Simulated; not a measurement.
# Ba2TaBiO6: a trial structure relaxed, part 2 of 2

Where does Ba2TaBiO6 go from the start given, structure listed in a database for this formula (C2/m, No. 12)?

DFT PBE, scalar-relativistic, plane waves, PAW. Earlier steps stand in the parts before.

### Step 3. The relaxation

Contents of input.yaml:

```yaml
crystal:
  lattice:
    - [5.286902, -3.05334, 0.0]
    - [5.286902, 3.05334, 0.0]
    - [-3.561684, 0.0, 5.034435]
  atoms:
    - { symbol: Ba, position: [0.249071, 0.249071, 0.244936] }
    - { symbol: Ba, position: [0.750929, 0.750929, 0.755064] }
    - { symbol: Ta, position: [0.5, 0.5, 0.0] }
    - { symbol: Bi, position: [0.0, 0.0, 0.5] }
    - { symbol: O, position: [0.699424, 0.23478, 0.19473] }
    - { symbol: O, position: [0.300576, 0.76522, 0.80527] }
    - { symbol: O, position: [0.23478, 0.699424, 0.19473] }
    - { symbol: O, position: [0.270864, 0.270864, 0.710609] }
    - { symbol: O, position: [0.76522, 0.300576, 0.80527] }
    - { symbol: O, position: [0.729136, 0.729136, 0.289391] }
basis:
  ecutwfc: 420
kpoints:
  mp_grid: { grid: [6, 6, 6] }
hamiltonian:
  xc: pbe
scf:
  occupations: { method: gaussian, width: 0.02 }
output:
  forces: true
  stress: true
  eigenvalues: true
relax:
  adjacent_minimum: "off"
  f_tol: 0.01
  max_steps: 80
  cell: { stress_tol: 0.05 }
```

On the command line:

```console
$ dft run input.yaml --threads 1 --pin off --max-ram 2560MiB --backend cpu --events-out ev --progress --plain --runs-dir out
```

Standard output:

```text
Warning: RAYON_NUM_THREADS=1 ignored (pool sized by the plan → 1); use --threads N
Engine: dft, aarch64-unknown-linux-gnu
Pseudopotentials: kind: paw
Pseudopotential: Ba, paw, valence charge 10, recommended cutoff 420 eV (normal), Ba.paw
Pseudopotential: Ta, paw, valence charge 13, recommended cutoff 420 eV (normal), Ta.paw
Pseudopotential: Bi, paw, valence charge 15, recommended cutoff 420 eV (normal), Bi.paw
Pseudopotential: O, paw, valence charge 6, recommended cutoff 420 eV (normal), O.paw
Functional definition: PBE
  parameter kappa = 0.804
  parameter beta = 0.06672455060314922
  exchange = pbe_x(kappa = kappa, mu = beta*pi^2/3)
  correlation = pbe_c(beta = beta)
Crystal: 10 atoms, lattice volume = 162.539 Å³
Basis set: ecut = 420 eV, 3161 PW (Γ), exchange–correlation on 90×90×90 points (8 copies of the dense FFT grid, shifted against one another)
Bands: 52, of which v1, the nominal top of the filled ones, is band 42 counted from 1 (41 counted from 0)
Symmetry: 4 space group operations
Space group: C2/m (ITA 12), of the structure as read, at distance tolerance 5.5e-5 Å
k-points: 68 of 216
Non-local potential: Ba, projectors of the file, l = 0: 3, l = 1: 2, l = 2: 2, l = 3: 2
Non-local potential: Ta, projectors of the file, l = 0: 3, l = 1: 2, l = 2: 2, l = 3: 1
Non-local potential: Bi, projectors of the file, l = 0: 2, l = 1: 2, l = 2: 2, l = 3: 2
Non-local potential: O, projectors of the file, l = 0: 2, l = 1: 2, l = 2: 1
PAW form: soft (Blöchl's): semilocal exchange-correlation on the pseudo side does not see the compensation charge
PAW one-centre angular grid: Ba, 194 points (default); XC on 64 Gauss nodes
PAW one-centre angular grid: Ta, 590 points (default); XC on 64 Gauss nodes
PAW one-centre angular grid: Bi, 590 points (default); XC on 64 Gauss nodes
PAW one-centre angular grid: O, 110 points (default); XC on 64 Gauss nodes
Initial density: superposition of atomic densities (neutral atoms: chi_scale 0, normalization atom), corrected by the library's trained network
Initial wavefunctions: pseudopotential atomic-orbital guess
Functional: x = pbe(κ = 0.804, μ = 0.2195149727645171), c = pbe(β = 0.06672455060314922)
SCF iter   1: F=—  HF=-37643.031185 eV  |F-HF|=—  |Δ(HF+E_count)|=         —  Δρ=1.55e-3  dr2=5.59e-3  ethr=1.77e-3  ⟨swp⟩=9.1  Hψ=17241  notcnv=0  defer=6
preconditioner: auto → Resta (q_TF=auto, 2.444 Å⁻¹)  ε∞=4.1  [insulator: Δε(μ)=2.588 eV  Ē_g=14.131 eV  σ=0.020 eV  W_gap=1.00  n_scr=50 (ndim 8)  ℏωp=24.7 eV  f_vac=0.002  D(μ)=0.00/eV (n_scr^D=0)  ε∞_Penn≈4.1]
SCF iter   2: F=—  HF=-37643.032272 eV  |F-HF|=—  |Δ(HF+E_count)|=   1.09e-3  Δρ=1.03e-3  dr2=1.41e-3  ethr=6.66e-6  ⟨swp⟩=3.0  Hψ=7657  notcnv=0  defer=254
SCF iter   3: F=—  HF=-37643.032376 eV  |F-HF|=—  |Δ(HF+E_count)|=   1.04e-4  Δρ=4.54e-4  dr2=2.32e-4  ethr=1.68e-6  ⟨swp⟩=2.0  Hψ=4781  notcnv=0  defer=254
SCF iter   4: F=—  HF=-37643.032502 eV  |F-HF|=—  |Δ(HF+E_count)|=   1.26e-4  Δρ=1.49e-4  dr2=2.25e-5  ethr=2.76e-7  ⟨swp⟩=2.0  Hψ=5263  notcnv=0  defer=254
SCF iter   5: F=—  HF=-37643.032671 eV  |F-HF|=—  |Δ(HF+E_count)|=   1.69e-4  Δρ=5.07e-5  dr2=5.27e-6  ethr=2.67e-8  ⟨swp⟩=2.0  Hψ=5790  notcnv=0  defer=254
SCF iter   6: F=—  HF=-37643.032671 eV  |F-HF|=—  |Δ(HF+E_count)|=   2.97e-7  Δρ=1.49e-5  dr2=4.41e-7  ethr=6.28e-9  ⟨swp⟩=2.0  Hψ=4463  notcnv=0  defer=254
SCF iter   7: F=—  HF=-37643.032671 eV  |F-HF|=—  |Δ(HF+E_count)|=   1.46e-7  Δρ=1.45e-5  dr2=3.14e-7  ethr=1.19e-10  ⟨swp⟩=11.7  Hψ=17688  notcnv=0
SCF iter   8: F=-37643.032671 eV  HF=-37643.032671 eV  |F-HF|=3.62e-9  |Δ(HF+E_count)|=   4.20e-8  Δρ=2.12e-6  dr2=1.13e-8  ethr=1.19e-10  ⟨swp⟩=3.0  Hψ=13775  notcnv=0
SCF 1 converged in 8 iterations: F = -37643.032671 eV  dr2 = 1.13e-8
relax step   1: F+E_penalty+E_count = -37643.03267126 eV  Δ(F+E_penalty+E_count) = +0.000e0 eV  max|allowed force component| = 1.394e-1 eV/Å  Δτ_max = 0.0000 Å  P = -0.955 GPa  Ω = 162.539 Å³  (8 SCF iters, dr2 threshold 1.00e-7 eV, accepted)
Crystal: 10 atoms, lattice volume = 159.976 Å³
Basis set: ecut = 420 eV, 3127 PW (Γ), exchange–correlation on 90×90×90 points (8 copies of the dense FFT grid, shifted against one another)
Initial density: handed on by an earlier stage of this run
Initial wavefunctions: those handed on with the density
iter 1 solved again at ethr=4.07e-5 eV; its pass at ethr=3.10e-3 eV (dr2=3.42e-2 eV) is discarded
SCF iter   1: F=—  HF=-37643.051555 eV  |F-HF|=—  |Δ(HF+E_count)|=         —  Δρ=3.93e-3  dr2=3.49e-2  ethr=4.07e-5  ⟨swp⟩=3.4  Hψ=16934  notcnv=0
preconditioner: auto → Resta (q_TF=auto, 2.451 Å⁻¹)  ε∞=4.1  [insulator: Δε(μ)=2.576 eV  Ē_g=14.187 eV  σ=0.020 eV  W_gap=1.00  n_scr=50 (ndim 8)  ℏωp=24.9 eV  f_vac=0.001  D(μ)=0.00/eV (n_scr^D=0)  ε∞_Penn≈4.1]
SCF iter   2: F=—  HF=-37643.044677 eV  |F-HF|=—  |Δ(HF+E_count)|=   6.88e-3  Δρ=2.08e-3  dr2=9.51e-3  ethr=4.07e-5  ⟨swp⟩=4.0  Hψ=6140  notcnv=0
SCF iter   3: F=—  HF=-37643.043231 eV  |F-HF|=—  |Δ(HF+E_count)|=   1.45e-3  Δρ=1.66e-3  dr2=4.27e-3  ethr=1.13e-5  ⟨swp⟩=3.1  Hψ=6545  notcnv=0
SCF iter   4: F=—  HF=-37643.042404 eV  |F-HF|=—  |Δ(HF+E_count)|=   8.27e-4  Δρ=2.82e-4  dr2=1.25e-4  ethr=5.09e-6  ⟨swp⟩=2.0  Hψ=6305  notcnv=0  defer=1
SCF iter   5: F=—  HF=-37643.042587 eV  |F-HF|=—  |Δ(HF+E_count)|=   1.83e-4  Δρ=1.28e-4  dr2=2.07e-5  ethr=1.49e-7  ⟨swp⟩=2.0  Hψ=5580  notcnv=0  defer=1
SCF iter   6: F=—  HF=-37643.042585 eV  |F-HF|=—  |Δ(HF+E_count)|=   2.26e-6  Δρ=3.78e-5  dr2=1.64e-6  ethr=2.46e-8  ⟨swp⟩=2.0  Hψ=6164  notcnv=0  defer=1
SCF iter   7: F=-37643.042587 eV  HF=-37643.042586 eV  |F-HF|=1.59e-7  |Δ(HF+E_count)|=   1.52e-6  Δρ=8.92e-6  dr2=1.11e-7  ethr=1.19e-9  ⟨swp⟩=7.4  Hψ=16043  notcnv=0
SCF 2 converged in 7 iterations: F = -37643.042587 eV  dr2 = 1.11e-7
relax step   2: F+E_penalty+E_count = -37643.04258654 eV  Δ(F+E_penalty+E_count) = -9.915e-3 eV  max|allowed force component| = 1.890e-1 eV/Å  Δτ_max = 0.0500 Å  P = +1.088 GPa  Ω = 159.976 Å³  energy of the carried Pulay correction = +7.185e-3 eV  (7 SCF iters, dr2 threshold 1.00e-6 eV, accepted)
Crystal: 10 atoms, lattice volume = 160.549 Å³
Basis set: ecut = 420 eV, 3137 PW (Γ), exchange–correlation on 90×90×90 points (8 copies of the dense FFT grid, shifted against one another)
iter 1 solved again at ethr=1.85e-5 eV; its pass at ethr=3.10e-3 eV (dr2=1.55e-2 eV) is discarded
SCF iter   1: F=—  HF=-37643.056784 eV  |F-HF|=—  |Δ(HF+E_count)|=         —  Δρ=2.27e-3  dr2=1.70e-2  ethr=1.85e-5  ⟨swp⟩=3.0  Hψ=16997  notcnv=0
preconditioner: auto → Resta (q_TF=auto, 2.449 Å⁻¹)  ε∞=4.1  [insulator: Δε(μ)=2.522 eV  Ē_g=14.168 eV  σ=0.020 eV  W_gap=1.00  n_scr=50 (ndim 8)  ℏωp=24.9 eV  f_vac=0.002  D(μ)=0.00/eV (n_scr^D=0)  ε∞_Penn≈4.1]
SCF iter   2: F=—  HF=-37643.052815 eV  |F-HF|=—  |Δ(HF+E_count)|=   3.97e-3  Δρ=1.15e-3  dr2=3.83e-3  ethr=1.85e-5  ⟨swp⟩=3.1  Hψ=6042  notcnv=0
SCF iter   3: F=—  HF=-37643.051949 eV  |F-HF|=—  |Δ(HF+E_count)|=   8.66e-4  Δρ=8.88e-4  dr2=1.36e-3  ethr=4.56e-6  ⟨swp⟩=2.4  Hψ=5911  notcnv=0
SCF iter   4: F=—  HF=-37643.051668 eV  |F-HF|=—  |Δ(HF+E_count)|=   2.81e-4  Δρ=1.68e-4  dr2=4.11e-5  ethr=1.62e-6  ⟨swp⟩=2.0  Hψ=4935  notcnv=0
SCF iter   5: F=—  HF=-37643.051833 eV  |F-HF|=—  |Δ(HF+E_count)|=   1.65e-4  Δρ=8.94e-5  dr2=1.04e-5  ethr=4.90e-8  ⟨swp⟩=2.0  Hψ=6303  notcnv=0
SCF iter   6: F=-37643.051832 eV  HF=-37643.051832 eV  |F-HF|=6.41e-7  |Δ(HF+E_count)|=   1.57e-6  Δρ=2.33e-5  dr2=5.14e-7  ethr=1.19e-9  ⟨swp⟩=6.4  Hψ=18121  notcnv=0
SCF 3 converged in 6 iterations: F = -37643.051832 eV  dr2 = 5.14e-7
relax step   3: F+E_penalty+E_count = -37643.05183240 eV  Δ(F+E_penalty+E_count) = -9.246e-3 eV  max|allowed force component| = 6.229e-2 eV/Å  Δτ_max = 0.0338 Å  P = +0.549 GPa  Ω = 160.549 Å³  energy of the carried Pulay correction = +5.569e-3 eV  (6 SCF iters, dr2 threshold 1.00e-6 eV, accepted)
[... 11 lines left out ...]
relax step   4: F+E_penalty+E_count = -37643.05271711 eV  Δ(F+E_penalty+E_count) = -8.847e-4 eV  max|allowed force component| = 1.567e-2 eV/Å  Δτ_max = 0.0227 Å  P = -0.066 GPa  Ω = 161.267 Å³  energy of the carried Pulay correction = +3.550e-3 eV  (6 SCF iters, dr2 threshold 1.00e-6 eV, accepted)
[... 10 lines left out ...]
relax step   5: F+E_penalty+E_count = -37643.05310229 eV  Δ(F+E_penalty+E_count) = -3.852e-4 eV  max|allowed force component| = 2.991e-3 eV/Å  Δτ_max = 0.0025 Å  P = -0.008 GPa  Ω = 161.167 Å³  energy of the carried Pulay correction = +3.833e-3 eV  (6 SCF iters, dr2 threshold 2.08e-8 eV, accepted)
[... 9 lines left out ...]
relax step   6: F+E_penalty+E_count = -37643.04956013 eV  Δ(F+E_penalty+E_count) = +3.542e-3 eV  max|allowed force component| = 3.231e-3 eV/Å  Δτ_max = 0.0000 Å  P = -0.049 GPa  Ω = 161.167 Å³  stress off target by 5.97e-2 GPa  SCF on the basis re-selected at this cell (its energy is not comparable with the rows above)  (5 SCF iters)
[... 10 lines left out ...]
relax step   7: F+E_penalty+E_count = -37643.04972562 eV  Δ(F+E_penalty+E_count) = -1.655e-4 eV  max|allowed force component| = 1.598e-3 eV/Å  Δτ_max = 0.0003 Å  P = -0.000 GPa  Ω = 161.110 Å³  energy of the carried Pulay correction = +1.573e-4 eV  (5 SCF iters, dr2 threshold 8.91e-9 eV, accepted)
iter 1 solved again at ethr=4.09e-7 eV; its pass at ethr=3.10e-3 eV (dr2=3.43e-4 eV) is discarded
SCF iter   1: F=—  HF=-37643.049390 eV  |F-HF|=—  |Δ(HF+E_count)|=         —  Δρ=4.60e-6  dr2=1.34e-8  ethr=4.09e-7  ⟨swp⟩=3.4  Hψ=28022  notcnv=0
eigensolver tolerance schedule: the retry pair's looser diagonalisation over-reported the residual by 25682.18 of it (diagonalisation noise at an unbounded share of the residual, at the tolerance the schedule requests for it); recorded, not acted on — ethr = c·dr2/N_el stays at c = 1.0e-1
preconditioner: auto → Resta (q_TF=auto, 2.448 Å⁻¹)  ε∞=4.1  [insulator: Δε(μ)=2.538 eV  Ē_g=14.152 eV  σ=0.020 eV  W_gap=1.00  n_scr=50 (ndim 8)  ℏωp=24.8 eV  f_vac=0.002  D(μ)=0.00/eV (n_scr^D=0)  ε∞_Penn≈4.1]
SCF iter   2: F=—  HF=-37643.049535 eV  |F-HF|=—  |Δ(HF+E_count)|=   1.46e-4  Δρ=2.37e-6  dr2=5.77e-9  ethr=1.59e-11  ⟨swp⟩=4.0  Hψ=11260  notcnv=0
SCF iter   3: F=—  HF=-37643.049535 eV  |F-HF|=—  |Δ(HF+E_count)|=  2.91e-10  Δρ=1.34e-6  dr2=7.33e-10  ethr=6.87e-12  ⟨swp⟩=2.0  Hψ=4734  notcnv=0
SCF iter   4: F=—  HF=-37643.049535 eV  |F-HF|=—  |Δ(HF+E_count)|=   1.34e-9  Δρ=2.55e-7  dr2=1.59e-10  ethr=1.00e-12  ⟨swp⟩=2.0  Hψ=5850  notcnv=0
SCF iter   5: F=-37643.049535 eV  HF=-37643.049535 eV  |F-HF|=7.28e-12  |Δ(HF+E_count)|=  2.18e-11  Δρ=1.14e-7  dr2=2.14e-11  ethr=1.00e-12  ⟨swp⟩=5.5  Hψ=13312  notcnv=0
SCF 8 converged in 5 iterations: F = -37643.049535 eV  dr2 = 2.14e-11
relax step   8: F+E_penalty+E_count = -37643.04953515 eV  Δ(F+E_penalty+E_count) = +1.905e-4 eV  max|allowed force component| = 1.620e-3 eV/Å  Δτ_max = 0.0000 Å  P = -0.001 GPa  Ω = 161.110 Å³  stress off target by 1.20e-2 GPa  SCF on the basis re-selected at this cell (its energy is not comparable with the rows above)  (5 SCF iters)
basis re-selected at this cell: Δ(F+E_penalty+E_count) = +1.905e-4 eV, ΔP = -0.001 GPa vs the last step (what re-selecting the basis moved, of the pressure what is left beyond the Pulay correction that the steps carried, after the strain that the cell walked since its last selection, with what the two solves' SCF thresholds leave and, on support functions, any second-order correction that the steps lacked; it is no measure of the basis error at this ecutwfc). This SCF's stress stands 1.20e-2 GPa from its target on what of the cell is left free (relax.cell.stress_tol is 5.00e-2 GPa) and its largest allowed force component is 1.62e-3 eV/Å (relax.f_tol is 1.00e-2 eV/Å): within both
SCF converged after 5 iterations
Free energy (F): -37643.049535 eV
Harris-Foulkes:  -37643.049535 eV  (|F-HF|=7.28e-12)
Internal energy: -37643.049535 eV  (E = F + TS)
E sigma→0 (E₀):  -37643.049535 eV
Fermi energy:    11.362081 eV
--- Per-component energies (eV) ---
  E_band       = -281.449144
  E_kinetic    = 2052.106176
  E_local      = -4977.474573  (includes V_loc(G=0)·N_el)
  E_nonlocal   = 979.747557
  E_hartree    = 1768.706605
  E_xc         = -1153.965559
  E_vxc        = -1190.931570  (∫ρ·V_xc dr)
  E_paw        = -30457.429272  (= ΣΔE_a)
  E_vpaw       = -682.324032  (= ΣTr[D̂ρ^β])
  E_aug_tail   = 0.014054  (compensation charges beyond the density's cutoff)
  E_ewald      = -5854.754523
  E_smearing   = -0.000000  (= −TS)
  E_closure    = 0.000000  (closes the sum)
  Σ components = -37643.049535   (vs F -37643.049535, Δ=0.00e0)
--- Forces (eV/Å), atoms counted from 1 ---
  atom   1  Ba     0.00019743     0.00000000    -0.00001369
  atom   2  Ba    -0.00019743    -0.00000000     0.00001369
  atom   3  Ta     0.00000000     0.00000000    -0.00000000
  atom   4  Bi     0.00000000     0.00000000    -0.00000000
  atom   5  O     -0.00008734    -0.00041974     0.00059860
  atom   6  O      0.00008734     0.00041974    -0.00059860
  atom   7  O     -0.00008734     0.00041974     0.00059860
  atom   8  O      0.00162028     0.00000000     0.00067409
  atom   9  O      0.00008734    -0.00041974    -0.00059860
  atom  10  O     -0.00162028    -0.00000000    -0.00067409
  max |Σ_I F_I| component: 1.08e-19 eV/Å
--- Stress (GPa, compression-positive) ---
        0.005499       0.000000       0.009403
        0.000000      -0.008190       0.000000
        0.009403       0.000000      -0.001660
  P = ⅓ Tr σ = -0.0015 GPa (-0.015 kbar)
--- Band table (eV; the first three rows and the last of 68) ---
  k-point 0: bands = ["-57.9492", "-24.5078", "-24.4994", "-24.4891", "-16.0846", "-15.9848", "-12.3154", "-12.3095", "-12.2520", "-12.2490", "-12.2354", "-7.6942", "-6.8179", "-6.8156", "-6.6476", "-6.5686", "-6.5429", "-1.6457", "-1.5046", "-1.4289", "-1.2641", "-1.2278", "-1.1940", "-0.0248", "6.0285", "6.0513", "6.0949", "6.1930", "6.2292", "6.5821", "6.5929", "6.5971", "7.7616", "8.0583", "8.1752", "8.2850", "8.5866", "8.6092", "8.6556", "8.8018", "8.8979", "9.3112", "13.4384", "13.5207", "13.6585", "13.6864", "13.7087", "13.9949", "14.0463", "14.7025", "15.3886", "16.6490"]
  k-point 1: bands = ["-57.9492", "-24.5078", "-24.4994", "-24.4892", "-16.0766", "-15.9905", "-12.3146", "-12.3088", "-12.2520", "-12.2486", "-12.2350", "-7.6722", "-6.9139", "-6.8818", "-6.7153", "-6.4990", "-6.4731", "-1.6010", "-1.4731", "-1.3569", "-1.2572", "-1.2237", "-1.1557", "0.1037", "5.5169", "5.5475", "5.6520", "6.4064", "6.5573", "6.5687", "6.7760", "6.7964", "7.7724", "8.0078", "8.1183", "8.2788", "8.5143", "8.6427", "8.6547", "8.7979", "8.8563", "9.4639", "13.2795", "13.5331", "13.5436", "13.7048", "13.9635", "14.1483", "14.3265", "14.9729", "15.7362", "16.6298"]
  k-point 2: bands = ["-57.9492", "-24.5078", "-24.4995", "-24.4894", "-16.0566", "-16.0061", "-12.3129", "-12.3074", "-12.2519", "-12.2479", "-12.2344", "-7.5981", "-7.0322", "-6.9937", "-6.9099", "-6.3966", "-6.3560", "-1.5225", "-1.3969", "-1.2553", "-1.2263", "-1.1799", "-1.0743", "0.3566", "4.9905", "5.1184", "5.1456", "6.1747", "6.4795", "6.5104", "7.2721", "7.3508", "7.3906", "7.7651", "8.0349", "8.3380", "8.5455", "8.5825", "8.6939", "8.7954", "8.8168", "9.8303", "12.9118", "13.3534", "13.6427", "13.8638", "14.2493", "14.6510", "14.9968", "15.5968", "16.0888", "16.5052"]
  k-point 67: bands = ["-57.9492", "-24.5079", "-24.4998", "-24.4892", "-16.0336", "-16.0257", "-12.3131", "-12.3053", "-12.2516", "-12.2483", "-12.2339", "-7.5191", "-7.1323", "-7.0492", "-7.0012", "-6.3995", "-6.2619", "-1.4282", "-1.4083", "-1.2629", "-1.1918", "-1.0581", "-1.0447", "0.4849", "4.6387", "5.0000", "5.0114", "6.1096", "6.3827", "6.5052", "7.1158", "7.3584", "7.5679", "7.9675", "7.9729", "8.3303", "8.4234", "8.6006", "8.6191", "8.7272", "8.8860", "10.0254", "12.6313", "12.9597", "13.7983", "13.8620", "14.8654", "15.1267", "15.2756", "15.9281", "16.2595", "16.2635"]
--- Relaxed structure (6 steps of the walk, 6 accepted, 2 SCFs on fresh bases) ---
  F+E_penalty+E_count = -37643.04953515 eV   max|allowed force component| = 1.620e-3 eV/Å   (the final SCF, on the basis selected at the relaxed cell)
  cell:  # Å, volume = 161.1100 Å³
    - [5.261748542892611, -3.046261924629885, -1.3353352045917778e-5]
    - [5.261748542892611, 3.046261924629885, -1.3353352045914634e-5]
    - [-3.5447513163336164, -2.0518067121139893e-19, 5.0256924361170325]
  atoms:
    - { symbol: Ba, position: [0.24862331079310496, 0.24862331079310496, 0.24218450692796228] }
    - { symbol: Ba, position: [0.7513766892068947, 0.7513766892068947, 0.7578154930720377] }
    - { symbol: Ta, position: [0.49999999999999994, 0.49999999999999994, 1.3806637040245096e-19] }
    - { symbol: Bi, position: [-2.7755575615628914e-17, -2.7755575615628914e-17, 0.49999999999999994] }
    - { symbol: O, position: [0.6938542016857772, 0.22961249176704196, 0.1886746941232219] }
    - { symbol: O, position: [0.3061457983142229, 0.7703875082329581, 0.8113253058767781] }
    - { symbol: O, position: [0.22961249176704196, 0.6938542016857772, 0.1886746941232219] }
    - { symbol: O, position: [0.2718882364540655, 0.2718882364540655, 0.7022155134565321] }
    - { symbol: O, position: [0.7703875082329581, 0.3061457983142229, 0.8113253058767781] }
    - { symbol: O, position: [0.7281117635459344, 0.7281117635459344, 0.29778448654346773] }
```

Run time: 5.9 min. Hardware: 1 thread of Arm Neoverse V1, shared host; peak memory 0.72 GiB.

The steps of the relaxation:

| step | E - E(step 1) (eV/cell) | largest force component (eV/Å) | pressure (GPa) | volume (Å³) |
| --- | --- | --- | --- | --- |
| 1 | 0.0000 | 0.1394 | -0.96 | 162.54 |
| 2 | -0.0099 | 0.1890 | 1.09 | 159.98 |
| 3 | -0.0192 | 0.0623 | 0.55 | 160.55 |
| 4 | -0.0200 | 0.0157 | -0.07 | 161.27 |
| 5 | -0.0204 | 0.0030 | -0.01 | 161.17 |
| 6 | -0.0169 | 0.0032 | -0.05 | 161.17 |
| 7 | -0.0171 | 0.0016 | 0.00 | 161.11 |
| 8 | -0.0169 | 0.0016 | 0.00 | 161.11 |

Step 1 is the start. Steps 6, 8 each repeat the geometry before them on a plane-wave basis chosen anew, so the energy can jump there without any move.

Lengths and angles in the start's conventional setting:

|  | before | after | change |
| --- | --- | --- | --- |
| a (Å) | 10.574 | 10.523 | -0.5 % |
| b (Å) | 6.107 | 6.093 | -0.2 % |
| c (Å) | 6.167 | 6.150 | -0.3 % |
| β (°) | 125.28 | 125.20 | -0.1 % |
| volume (Å³/atom) | 16.25 | 16.11 | -0.9 % |
| shortest distance (Å) | 2.015 | 2.012 | -0.1 % |
| space group (0.01 Å) | C2/m | C2/m | same |

Forces and stress were held to the start's 4 operations: a distortion of lower symmetry was not tested.

### Step 4. Results

This closing draws on all 2 parts. Changes of volume or cell count from the first structure of part 1.

Formation energies count from the elements, computed with the same settings in runs not shown here.

| quantity | value |
| --- | --- |
| cell (conventional) | a = 10.523 Å, b = 6.093 Å, c = 6.150 Å, α = 90.00°, β = 125.20°, γ = 90.00° |
| space group | C2/m (No. 12) |
| volume | 16.11 Å³/atom |
| gap on the mesh | 2.54 eV |
| formation energy from the elements | -2.536 eV/atom |

The space group stayed C2/m, and from the first guess the volume went from 16.25 to 16.11 Å³/atom. With -2.54 eV/atom it lies under the elements, which doesn't yet make it stable against other compounds of them. These runs have no spin-orbit coupling; with Bi, Ta it would split and shift bands.

These are semilocal Kohn-Sham gaps, which aren't the measured quantity. Such gaps usually fall short of the measured ones; spin-orbit coupling, left out here, narrows gaps with Bi, so the two errors partly cancel.
